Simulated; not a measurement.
# GaPNH (singlet): B2PLYP, RKS PBE0, RPA-PBE over vertical spin and charge gaps and displaced geometries, cc-pVDZ, part 2 of 2

Gaussian basis; cc-pVDZ, all electrons in the functionals, frozen cores in the correlation of double hybrids and RPA.

## (8) RKS PBE0, displaced geometry v1

Input file in.yaml:

```yaml
crystal:
  periodic: [false, false, false]
  atoms:
    - {symbol: Ga, position_ang: [-0.004994, 0.006302, 1.306190]}
    - {symbol: P, position_ang: [-0.005846, -0.171118, -1.569109]}
    - {symbol: N, position_ang: [0.042155, 0.249012, -3.051046]}
    - {symbol: H, position_ang: [-0.060692, 1.362120, 0.262706]}
basis:
  gaussian: {orbitals: cc-pVDZ}
hamiltonian: {xc: {name: PBE0}}
```

Started as:

```console
dft run in.yaml --threads 1 --pin off --events-out ev --progress --plain --max-ram 2393MiB
```

What it wrote:

```text
Functional definition: PBE0
  name "PBE0"
  cite "Adamo & Barone, J. Chem. Phys. 110, 6158 (1999) doi:10.1063/1.478522"
  cite "Perdew, Burke & Ernzerhof, Phys. Rev. Lett. 77, 3865 (1996) doi:10.1103/PhysRevLett.77.3865"
  parent pbe
  parameter a = 0.25
  parameter kappa = 0.804
  parameter beta = 0.06672455060314922
  exchange = (1 - a)*pbe_x(kappa = kappa, mu = beta*pi^2/3) + a*exact_x
  correlation = pbe_c(beta = beta)
694 factors; integrals over basis functions are off by at most 1.0e-3 eV
mean field evaluation 1: about -63148.3635 eV, gradient 6.1e1 eV
mean field evaluation 2: about -63023.5503 eV, gradient 1.5e2 eV
mean field evaluation 4: about -63156.6111 eV, gradient 1.4e1 eV
mean field evaluation 8: about -63157.4743 eV, gradient 8.4e-1 eV
mean field evaluation 16: about -63157.4774 eV, gradient 2.6e-4 eV
mean field -63157.47735859 eV, -2320.9944832526 hartree, gradient 4.9e-5 eV, S^2 0.000000; 0 other end points of the search recorded, 0 dependent functions left out
reference -63157.47738083 eV, -2320.9944840698 hartree; 27, 27 occupied and 37, 37 virtual orbitals, 694 factors
Total energy: -63157.47738083 eV, -2320.9944840698 hartree
```

It took 2 s on 1 thread of Arm Neoverse V1, shared host.

From charge 0, singlet: +0.8 kcal/mol.

## (9) RKS PBE0, displaced geometry v2

Input file in.yaml:

```yaml
crystal:
  periodic: [false, false, false]
  atoms:
    - {symbol: Ga, position_ang: [0.064581, -0.329684, 2.037625]}
    - {symbol: P, position_ang: [-0.100311, -0.482587, -0.814927]}
    - {symbol: N, position_ang: [-0.023654, -0.154191, -2.262431]}
    - {symbol: H, position_ang: [0.059384, 0.966462, 1.039733]}
basis:
  gaussian: {orbitals: cc-pVDZ}
hamiltonian: {xc: {name: PBE0}}
```

Same command.

What it wrote:

```text
Functional definition: PBE0
  name "PBE0"
  cite "Adamo & Barone, J. Chem. Phys. 110, 6158 (1999) doi:10.1063/1.478522"
  cite "Perdew, Burke & Ernzerhof, Phys. Rev. Lett. 77, 3865 (1996) doi:10.1103/PhysRevLett.77.3865"
  parent pbe
  parameter a = 0.25
  parameter kappa = 0.804
  parameter beta = 0.06672455060314922
  exchange = (1 - a)*pbe_x(kappa = kappa, mu = beta*pi^2/3) + a*exact_x
  correlation = pbe_c(beta = beta)
694 factors; integrals over basis functions are off by at most 1.0e-3 eV
mean field evaluation 1: about -63148.4945 eV, gradient 6.1e1 eV
mean field evaluation 2: about -63027.3146 eV, gradient 1.5e2 eV
mean field evaluation 4: about -63156.6844 eV, gradient 1.4e1 eV
mean field evaluation 8: about -63157.4801 eV, gradient 8.3e-1 eV
mean field evaluation 16: about -63157.4832 eV, gradient 3.9e-4 eV
mean field -63157.48317595 eV, -2320.9946970366 hartree, gradient 1.6e-5 eV, S^2 0.000000; 0 other end points of the search recorded, 0 dependent functions left out
reference -63157.48319827 eV, -2320.9946978568 hartree; 27, 27 occupied and 37, 37 virtual orbitals, 694 factors
Total energy: -63157.48319827 eV, -2320.9946978568 hartree
```

Run time: 1.9 s. Hardware: 1 thread of Arm Neoverse V1, shared host.

From charge 0, singlet: +0.7 kcal/mol.

## (10) RPA-PBE, charge 0, singlet

Input file in.yaml:

```yaml
crystal:
  periodic: [false, false, false]
  atoms:
    - {symbol: Ga, position_ang: [0.000013, -0.353433, 2.046784]}
    - {symbol: P, position_ang: [-0.000005, -0.514710, -0.817362]}
    - {symbol: N, position_ang: [0.000032, -0.153890, -2.256686]}
    - {symbol: H, position_ang: [-0.000039, 1.022032, 1.027264]}
basis:
  gaussian: {orbitals: cc-pVDZ}
magnetization: {spin_polarized: true, initial_magnetization: 0}
hamiltonian: {xc: {name: PBE}}
correlation: {method: rpa, electrons: outside_noble_gas}
```

Launched as before.

What it wrote, shortened:

```text
Functional definition: PBE
  name "PBE"
  cite "Perdew, Burke & Ernzerhof, Phys. Rev. Lett. 77, 3865 (1996) doi:10.1103/PhysRevLett.77.3865"
  parent pbe
[...]
694 factors; integrals over basis functions are off by at most 1.0e-3 eV
[...]
mean field -63156.08657192 eV, -2320.9433727852 hartree, gradient 4.4e-6 eV, S^2 0.000000; 0 other end points of the search recorded, 0 dependent functions left out
20 core orbitals not correlated, not the lowest: weight in the atoms' cores, before any rotation towards them, 0.985 or more for the frozen orbitals, at most 0.018 for the correlated occupied ones
reference -63099.12770608 eV, -2318.8501730734 hartree; 7, 7 occupied and 37, 37 virtual orbitals, 694 factors
Total energy: -63114.46884117 eV, -2319.4139493893 hartree
```

Run time: 3.5 s. Hardware: 1 thread of Arm Neoverse V1, shared host.

From the report: ⟨S²⟩ of the determinant 0.000 (pure singlet: 0.00).

## (11) RPA-PBE, charge 0, triplet

in.yaml: that of step 10 with these lines changed.

```diff
@@ -9,3 +9,3 @@
   gaussian: {orbitals: cc-pVDZ}
-magnetization: {spin_polarized: true, initial_magnetization: 0}
+magnetization: {spin_polarized: true, initial_magnetization: 2}
 hamiltonian: {xc: {name: PBE}}
```

Same command.

What it wrote, shortened:

```text
Functional definition: PBE
  name "PBE"
  cite "Perdew, Burke & Ernzerhof, Phys. Rev. Lett. 77, 3865 (1996) doi:10.1103/PhysRevLett.77.3865"
  parent pbe
[...]
694 factors; integrals over basis functions are off by at most 1.0e-3 eV
[...]
mean field -63154.17134801 eV, -2320.8729896045 hartree, gradient 2.7e-6 eV, S^2 2.010023; 4 other end points of the search recorded, 0 dependent functions left out
20 core orbitals not correlated: weight in the atoms' cores, before any rotation towards them, 0.981 or more for the frozen orbitals, at most 0.030 for the correlated occupied ones
reference -63097.20067487 eV, -2318.7793559826 hartree; 8, 6 occupied and 36, 38 virtual orbitals, 694 factors
Total energy: -63112.37301397 eV, -2319.3369291604 hartree
```

It took 7 s on 1 thread of Arm Neoverse V1, shared host.

From the report: ⟨S²⟩ of the determinant 2.010 (pure triplet: 2.00).

From charge 0, singlet: +48.3 kcal/mol.

## (12) RPA-PBE, charge 1, doublet

in.yaml: that of step 11 with these lines changed.

```diff
@@ -9,3 +9,4 @@
   gaussian: {orbitals: cc-pVDZ}
-magnetization: {spin_polarized: true, initial_magnetization: 2}
+total_charge: 1
+magnetization: {spin_polarized: true, initial_magnetization: 1}
 hamiltonian: {xc: {name: PBE}}
```

Same command.

What it wrote, shortened:

```text
Functional definition: PBE
  name "PBE"
  cite "Perdew, Burke & Ernzerhof, Phys. Rev. Lett. 77, 3865 (1996) doi:10.1103/PhysRevLett.77.3865"
  parent pbe
[...]
694 factors; integrals over basis functions are off by at most 1.0e-3 eV
[...]
mean field -63147.43503451 eV, -2320.6254346493 hartree, gradient 9.8e-6 eV, S^2 0.760793; 3 other end points of the search recorded, 0 dependent functions left out
20 core orbitals not correlated: weight in the atoms' cores, before any rotation towards them, 0.997 or more for the frozen orbitals, at most 0.001 for the correlated occupied ones
reference -63091.10725619 eV, -2318.5554269765 hartree; 7, 6 occupied and 37, 38 virtual orbitals, 694 factors
Total energy: -63105.84983196 eV, -2319.0972066434 hartree
```

Run time: 6 s. Hardware: 1 thread of Arm Neoverse V1, shared host.

From the report: ⟨S²⟩ of the determinant 0.761 (pure doublet: 0.75).

From charge 0, singlet: +198.8 kcal/mol.

## (13) RPA-PBE, displaced geometry v1

Input file in.yaml:

```yaml
crystal:
  periodic: [false, false, false]
  atoms:
    - {symbol: Ga, position_ang: [-0.004994, 0.006302, 1.306190]}
    - {symbol: P, position_ang: [-0.005846, -0.171118, -1.569109]}
    - {symbol: N, position_ang: [0.042155, 0.249012, -3.051046]}
    - {symbol: H, position_ang: [-0.060692, 1.362120, 0.262706]}
basis:
  gaussian: {orbitals: cc-pVDZ}
magnetization: {spin_polarized: true, initial_magnetization: 0}
hamiltonian: {xc: {name: PBE}}
correlation: {method: rpa, electrons: outside_noble_gas}
```

Launched as before.

What it wrote, shortened:

```text
Functional definition: PBE
  name "PBE"
  cite "Perdew, Burke & Ernzerhof, Phys. Rev. Lett. 77, 3865 (1996) doi:10.1103/PhysRevLett.77.3865"
  parent pbe
[...]
694 factors; integrals over basis functions are off by at most 1.0e-3 eV
[...]
mean field -63156.13454327 eV, -2320.9451356995 hartree, gradient 8.7e-6 eV, S^2 0.000000; 0 other end points of the search recorded, 0 dependent functions left out
20 core orbitals not correlated: weight in the atoms' cores, before any rotation towards them, 0.917 or more for the frozen orbitals, at most 0.120 for the correlated occupied ones
reference -63098.89451962 eV, -2318.8416036290 hartree; 7, 7 occupied and 37, 37 virtual orbitals, 694 factors
Total energy: -63114.54522898 eV, -2319.4167565898 hartree
```

It took 3.6 s on 1 thread of Arm Neoverse V1, shared host.

From the report: ⟨S²⟩ of the determinant 0.000 (pure singlet: 0.00).

From charge 0, singlet: -1.8 kcal/mol.

## (14) RPA-PBE, displaced geometry v2

Input file in.yaml:

```yaml
crystal:
  periodic: [false, false, false]
  atoms:
    - {symbol: Ga, position_ang: [0.064581, -0.329684, 2.037625]}
    - {symbol: P, position_ang: [-0.100311, -0.482587, -0.814927]}
    - {symbol: N, position_ang: [-0.023654, -0.154191, -2.262431]}
    - {symbol: H, position_ang: [0.059384, 0.966462, 1.039733]}
basis:
  gaussian: {orbitals: cc-pVDZ}
magnetization: {spin_polarized: true, initial_magnetization: 0}
hamiltonian: {xc: {name: PBE}}
correlation: {method: rpa, electrons: outside_noble_gas}
```

Same command.

What it wrote, shortened:

```text
Functional definition: PBE
  name "PBE"
  cite "Perdew, Burke & Ernzerhof, Phys. Rev. Lett. 77, 3865 (1996) doi:10.1103/PhysRevLett.77.3865"
  parent pbe
[...]
694 factors; integrals over basis functions are off by at most 1.0e-3 eV
[...]
mean field -63156.04865649 eV, -2320.9419794186 hartree, gradient 9.5e-6 eV, S^2 0.000000; 0 other end points of the search recorded, 0 dependent functions left out
20 core orbitals not correlated, not the lowest: weight in the atoms' cores, before any rotation towards them, 0.985 or more for the frozen orbitals, at most 0.019 for the correlated occupied ones
reference -63099.08672086 eV, -2318.8486668947 hartree; 7, 7 occupied and 37, 37 virtual orbitals, 694 factors
Total energy: -63114.42705915 eV, -2319.4124139287 hartree
```

It took 3.4 s on 1 thread of Arm Neoverse V1, shared host.

From the report: ⟨S²⟩ of the determinant 0.000 (pure singlet: 0.00).

From charge 0, singlet: +1.0 kcal/mol.

## (15) Against the wave-function levels

No level is safe as a reference over these points; UCCSD(T) serves as a yardstick only. It comes from earlier runs at the same points. Energies in kcal/mol, counted from charge 0, singlet; blanks weren't run or aren't comparable.

| level | singlet to triplet | ionisation to the doublet cation | displacement v1 | displacement v2 |
| --- | --- | --- | --- | --- |
| UCCSD(T) | 46.7 | 196.3 | -0.5 | 0.8 |
| B2PLYP | 50.6 | 201.7 | -0.2 | 0.7 |
| RKS PBE0 |  |  | 0.8 | 0.7 |
| RPA-PBE | 48.3 | 198.8 | -1.8 | 1.0 |

Largest miss and mean time a point (UCCSD(T) took 41 s a point; shared hosts):

| level | largest miss (kcal/mol) | where | time a point |
| --- | --- | --- | --- |
| B2PLYP | +5.4 | ionisation to the doublet cation | 10 s |
| RKS PBE0 | +1.3 | displacement v1 | 2 s |
| RPA-PBE | +2.4 | ionisation to the doublet cation | 4.7 s |

## (16) Outcome

The summary covers parts 1 to 2.

| quantity | value |
| --- | --- |
| singlet to triplet, UCCSD(T) | 46.7 kcal/mol |
| ionisation to the doublet cation, UCCSD(T) | 196.3 kcal/mol |
| displacement v1, UCCSD(T) | -0.5 kcal/mol |
| displacement v2, UCCSD(T) | 0.8 kcal/mol |
| largest miss, B2PLYP | +5.4 kcal/mol (ionisation to the doublet cation) |
| largest miss, RKS PBE0 | +1.3 kcal/mol (displacement v1) |
| largest miss, RPA-PBE | +2.4 kcal/mol (ionisation to the doublet cation) |

In words: Misses are known at 4 of 4 points at best, and only functionals with that many are ranked. Of the functionals, RPA-PBE keep the smallest largest miss at the points compared (at most 2.4 kcal/mol) and B2PLYP strays most (5.4 kcal/mol, at ionisation to the doublet cation). Functionals and the yardstick converge differently with the basis, so part of each miss in cc-pVDZ is the basis. The yardstick itself may be off where one determinant is a poor start.
